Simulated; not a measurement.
# SrNbO3 (Pm-3m): relaxation of cell and ions from a Python script

What cell does SrNbO3 (Pm-3m) relax to? The task is a relaxation of cell and ions, for SrNbO3 (Pm-3m).

Computed with an electronic-structure code through its Python package. Level of theory: DFT PBEsol, plane waves, PAW.

### 1 The structure

It takes space group Pm-3m (No. 221, cubic). The conventional cell has a = 4.070 Å, b = 4.070 Å, c = 4.070 Å, α = 90.00°, β = 90.00°, γ = 90.00°. Around Sr (site symmetry m-3m) lie 12 O at 2.88 Å. Around Nb (site symmetry m-3m) lie 6 O at 2.03 Å. O (site symmetry 4/mmm) has 2 Nb at 2.03 Å and 4 Sr at 2.88 Å in its first shell of neighbours.

Input file srnbo3.vasp:

```text
SrNbO3
1.0
   4.06968976    0.00000000    0.00000000
   0.00000000    4.06968976    0.00000000
   0.00000000    0.00000000    4.06968976
Sr Nb O
1 1 3
Direct
   0.50000000    0.50000000    0.50000000
   0.00000000    0.00000000    0.00000000
   0.00000000    0.50000000    0.00000000
   0.00000000    0.00000000    0.50000000
   0.50000000    0.00000000    0.00000000
```

### 2 The code

Input file srnbo3.py:

```python
"""Relax cell and ions of SrNbO3."""

import warnings

import dft
from ase import Atoms
from ase.io import read
from ase.neighborlist import neighbor_list
import matplotlib.pyplot as plt
import numpy as np
from pymatgen.core import Structure
from scipy.ndimage import map_coordinates

def edges_and_angles(cell):
    cell = np.asarray(cell)
    a, b, c = np.linalg.norm(cell, axis=1)
    cosines = cell[1] @ cell[2] / (b * c), cell[0] @ cell[2] / (a * c), cell[0] @ cell[1] / (a * b)
    return (a, b, c, *np.degrees(np.arccos(cosines)))

warnings.simplefilter("ignore", dft.DeckWarning)

atoms = read("srnbo3.vasp", format="vasp")
structure = dft.Crystal.from_ase(atoms)

# part of the cell is held
job = (
    structure.calculation()
    .functional("pbesol")
    .basis(470, xc_grid=2)
    .kpoints(7, 7, 7, center="gamma")
    .occupations("Marzari-Vanderbilt", width=20 * dft.meV)
    .relax(fix_cell=["c", "angles"], stress_tolerance=0.1)
    .density_of_states(energy_step=0.1, method="smearing", broadening_width=0.15, projected=True)
    .density()
)
steps = []


def collect(event):
    if event["event"] == "relax_step":
        steps.append(event["data"])


done = job.session().plan().execute(on_event=collect)
data = done.report
print("step   energy (eV)     max comp. (eV/A)   P (GPa)  SCF")
for s in steps:
    print(f"{s['step']:4d} {s['lagrangian_ev']:15.5f} {s['allowed_force_max_ev_ang']:12.4f} {s['pressure_gpa']:10.3f} {s['n_scf']:5d}")

first, last = steps[0], steps[-1]
symbols = [site.symbol for site in done.lattice.sites]
print(f"energy gained {first['lagrangian_ev'] - last['lagrangian_ev']:.4f} eV in {len(steps) - 1} steps")
for label, vectors in (("before", first["cell_ang"]), ("after", done.lattice.cell_ang)):
    print(label, "a b c (A) {:.4f} {:.4f} {:.4f}  angles {:.2f} {:.2f} {:.2f}".format(*edges_and_angles(vectors)), f" V = {abs(np.linalg.det(vectors)):.3f} A^3")
print("final stress xx yy zz (GPa, compression positive):", np.round(np.diag(data["stress_gpa"]), 3) + 0.0)

final = Atoms(symbols, positions=last["positions_ang"], cell=done.lattice.cell_ang, pbc=True)
i, j, d = neighbor_list("ijd", final, 4.5)
print("neighbours within 1.2 times the shortest distance of each atom (A)")
for atom in range(len(final)):
    near = [m for m in np.argsort(d) if i[m] == atom]
    shell = [m for m in near if d[m] < 1.2 * d[near[0]]]
    print(f"{symbols[atom]}{atom} ({len(shell)}):", ", ".join(f"{symbols[j[m]]} {d[m]:.3f}" for m in shell))

fig, (top, bottom) = plt.subplots(2, 1, sharex=True, figsize=(4.5, 4))
top.plot([s["lagrangian_ev"] - last["lagrangian_ev"] for s in steps], "o-")
top.set_ylabel("E - E(final) (eV)")
bottom.semilogy([max(s["allowed_force_max_ev_ang"], 1e-6) for s in steps], "s-")
bottom.set(xlabel="step", ylabel="largest force (eV/A)")
fig.tight_layout()
fig.savefig("relax.png", dpi=100)

energy = data["free_energy_ev"]
print("F of the SrNbO3 cell: {:.6f} eV = {:.6f} Ry = {:.6f} Ha".format(energy, energy / 13.605693, energy / 27.211386))
print("Fermi level {:.4f} eV, {} k-points, {} symmetry operations".format(data["fermi_energy_ev"], data["n_kpoints"], data["n_symmetry_ops"]))

# first and second moments of the projected d states
dos = done.density_of_states()
energy = np.asarray(dos.energies_ev) - dos.fermi_ev
window = (energy > -12) & (energy < 3)
for index, site in enumerate(done.projected_density_of_states().sites):
    for shell in site.shells:
        if shell.l == 2:
            g = sum(np.sum(part.g_bin_mean_per_ev, axis=0) for part in shell.curves)[window]
            if g.sum() > 1e-6:
                centre = (g * energy[window]).sum() / g.sum()
                width = np.sqrt((g * (energy[window] - centre) ** 2).sum() / g.sum())
                print(f"site {index} {site.species} {shell.label}: centre {centre:.3f} eV, rms width {width:.3f} eV")

final = Structure(done.lattice.cell_ang, [s.symbol for s in done.lattice.sites], [s.position_frac for s in done.lattice.sites])
# the grid holds the pseudo-density, which differs from the true one inside the cores
rho = done.density()
total = sum(channel.density_e_per_ang3 for channel in rho.channels[:2])
grid_cell = np.asarray(rho.fft_grid_basis) @ done.lattice.cell_ang
partner = min(final.get_neighbors(final[0], 5.0), key=lambda n: n.nn_distance)
line = np.linspace(final[0].coords, partner.coords, 9)
points = (line @ np.linalg.inv(grid_cell)) * rho.dims
values = map_coordinates(total, points.T, order=3, mode="grid-wrap")
print(f"from {final[0].specie} to {partner.specie}, {partner.nn_distance:.3f} A")
for t, value in zip(np.linspace(0, partner.nn_distance, 9), values):
    print(f"{t:7.3f} A  {value:9.4f} e/A^3")
```

### 3 Launch

The run is started by

```
$ python srnbo3.py
```

What it wrote:

```text
step   energy (eV)     max comp. (eV/A)   P (GPa)  SCF
   1     -9677.14248       0.0000     -6.766     8
   2     -9677.18725       0.0000     -0.966     7
   3     -9677.18753       0.0000     -1.514     4
   4     -9677.18708       0.0000     -1.538     7
energy gained 0.0446 eV in 3 steps
before a b c (A) 4.0697 4.0697 4.0697  angles 90.00 90.00 90.00  V = 67.404 A^3
after a b c (A) 4.0085 4.0085 4.0697  angles 90.00 90.00 90.00  V = 65.391 A^3
final stress xx yy zz (GPa, compression positive): [-0.086 -0.086 -4.442]
neighbours within 1.2 times the shortest distance of each atom (A)
Sr0 (12): O 2.834, O 2.834, O 2.834, O 2.834, O 2.856, O 2.856, O 2.856, O 2.856, O 2.856, O 2.856, O 2.856, O 2.856
Nb1 (6): O 2.004, O 2.004, O 2.004, O 2.004, O 2.035, O 2.035
O2 (2): Nb 2.004, Nb 2.004
O3 (2): Nb 2.035, Nb 2.035
O4 (2): Nb 2.004, Nb 2.004
F of the SrNbO3 cell: -9677.187079 eV = -711.260138 Ry = -355.630069 Ha
Fermi level 13.3898 eV, 40 k-points, 16 symmetry operations
site 1 Nb 4D: centre -1.709 eV, rms width 3.812 eV
from Sr to O, 2.834 A
  0.000 A     1.0475 e/A^3
  0.354 A     2.5774 e/A^3
  0.709 A     1.8238 e/A^3
  1.063 A     0.4187 e/A^3
  1.417 A     0.1285 e/A^3
  1.772 A     0.2516 e/A^3
  2.126 A     1.1145 e/A^3
  2.480 A     5.0130 e/A^3
  2.834 A     7.6171 e/A^3
```

It took 7 s on 1 thread of AMD EPYC 9R45 (Zen 5), shared host; peak memory 0.57 GiB.

### 4 Size and end state of the run

The report of the run holds:

```csv
item,value
SCF cycles in all,26
k-points solved,40
plane waves,1511
bands,26
valence electrons,41
free energy (eV),-9677.18708
Fermi level (eV),13.390
pressure (GPa; positive when compressed),-1.54
```

### 5 Path of the relaxation

Step by step:

```
step  energy from step 1 (eV/cell)  largest force component (eV/Å)  pressure (GPa)  volume (Å³)
   1                        0.0000                          0.0000           -6.77        67.40
   2                       -0.0448                          0.0000           -0.97        65.20
   3                       -0.0451                          0.0000           -1.51        65.39
   4                       -0.0446                          0.0000           -1.54        65.39
```

Step 1 is the start. Step 4 repeats the geometry before it on a plane-wave basis chosen anew for that cell, so its energy need not be comparable with the rows above.

|  | before | after | change |
| --- | --- | --- | --- |
| a (Å) | 4.070 | 4.008 | -1.5 % |
| b (Å) | 4.070 | 4.008 | -1.5 % |
| c (Å) | 4.070 | 4.070 | 0.0 % |
| volume (Å³/atom) | 13.48 | 13.08 | -3.0 % |
| shortest distance (Å) | 2.035 | 2.004 | -1.5 % |
| space group (0.01 Å) | Pm-3m | P4/mmm | changed |

### 6 The density of states that the run wrote

From dos.tsv among the run's results, states per cell in windows of 2 eV from the Fermi level (on a coarse mesh the curve is spiky, and it ends where the bands solved end):

```csv
from,to,states
-10,-8,0.25
-8,-6,7.91
-6,-4,8.61
-4,-2,1.22
-2,0,0.95
0,2,4.24
2,4,4.58
4,6,2.23
```

### 7 What came out

```
                                         quantity                                                                      value
                                      free energy                                         -9677.1871 eV (-1935.4374 eV/atom)
                          moves of the relaxation                                                                          2
energy gained (ahead of the last change of basis)                                                               9.0 meV/atom
                     last largest force component                                                                0.0000 eV/Å
                        relaxed conventional cell  a = 4.008 Å, b = 4.008 Å, c = 4.070 Å, α = 90.00°, β = 90.00°, γ = 90.00°
                           space group at the end                                                                     P4/mmm
```

Over 2 moves the cell shrank by 3.0 % in volume, and within 0.02 Å the space group became P4/mmm. Held cell parameters can themselves lower the symmetry. Reading the output:
- The cell holds an odd number of electrons and is run without spin, so a magnetic state may lie lower.
- Forces vanish by symmetry, so the ions can't move, and the end may be a saddle.
- Part of the cell is held or a pressure is applied, so the end point needn't be the zero-pressure lattice.
- The mesh is modest for a metal, so energies can be off by several to tens of meV an atom and pressures by half a GPa or more; differences at equal mesh fare better.
- An absolute Fermi energy rests on an arbitrary zero of the periodic potential and has no direct meaning.
- Projections exist only for the shells that the potentials hold, and samples at single energies can miss narrow peaks.
- Energies along a relaxation are free energies. Rows at an unchanged volume are solved on a plane-wave basis chosen afresh for that cell, so the energy jumps there and such rows are no steps of the walk.
- The empty d shell of the heavier alkali and alkaline-earth atoms, which makes much of a conduction band, may have no channel.
- The cell relaxed to the group P4/mmm; tensors and edges are in the axes of the typed cell.
- Grid values close to the nuclei reflect the PAW or pseudopotential construction, not the all-electron fields.
- This cell is a computed structure, which may not be the phase found in nature.
- The computed bands are complete only to about 1.8 eV above the Fermi level; beyond that the density of states is undercounted.
- A band centre counts only the states inside the window taken.
- The script silences the warnings on its input, which a real study should read.
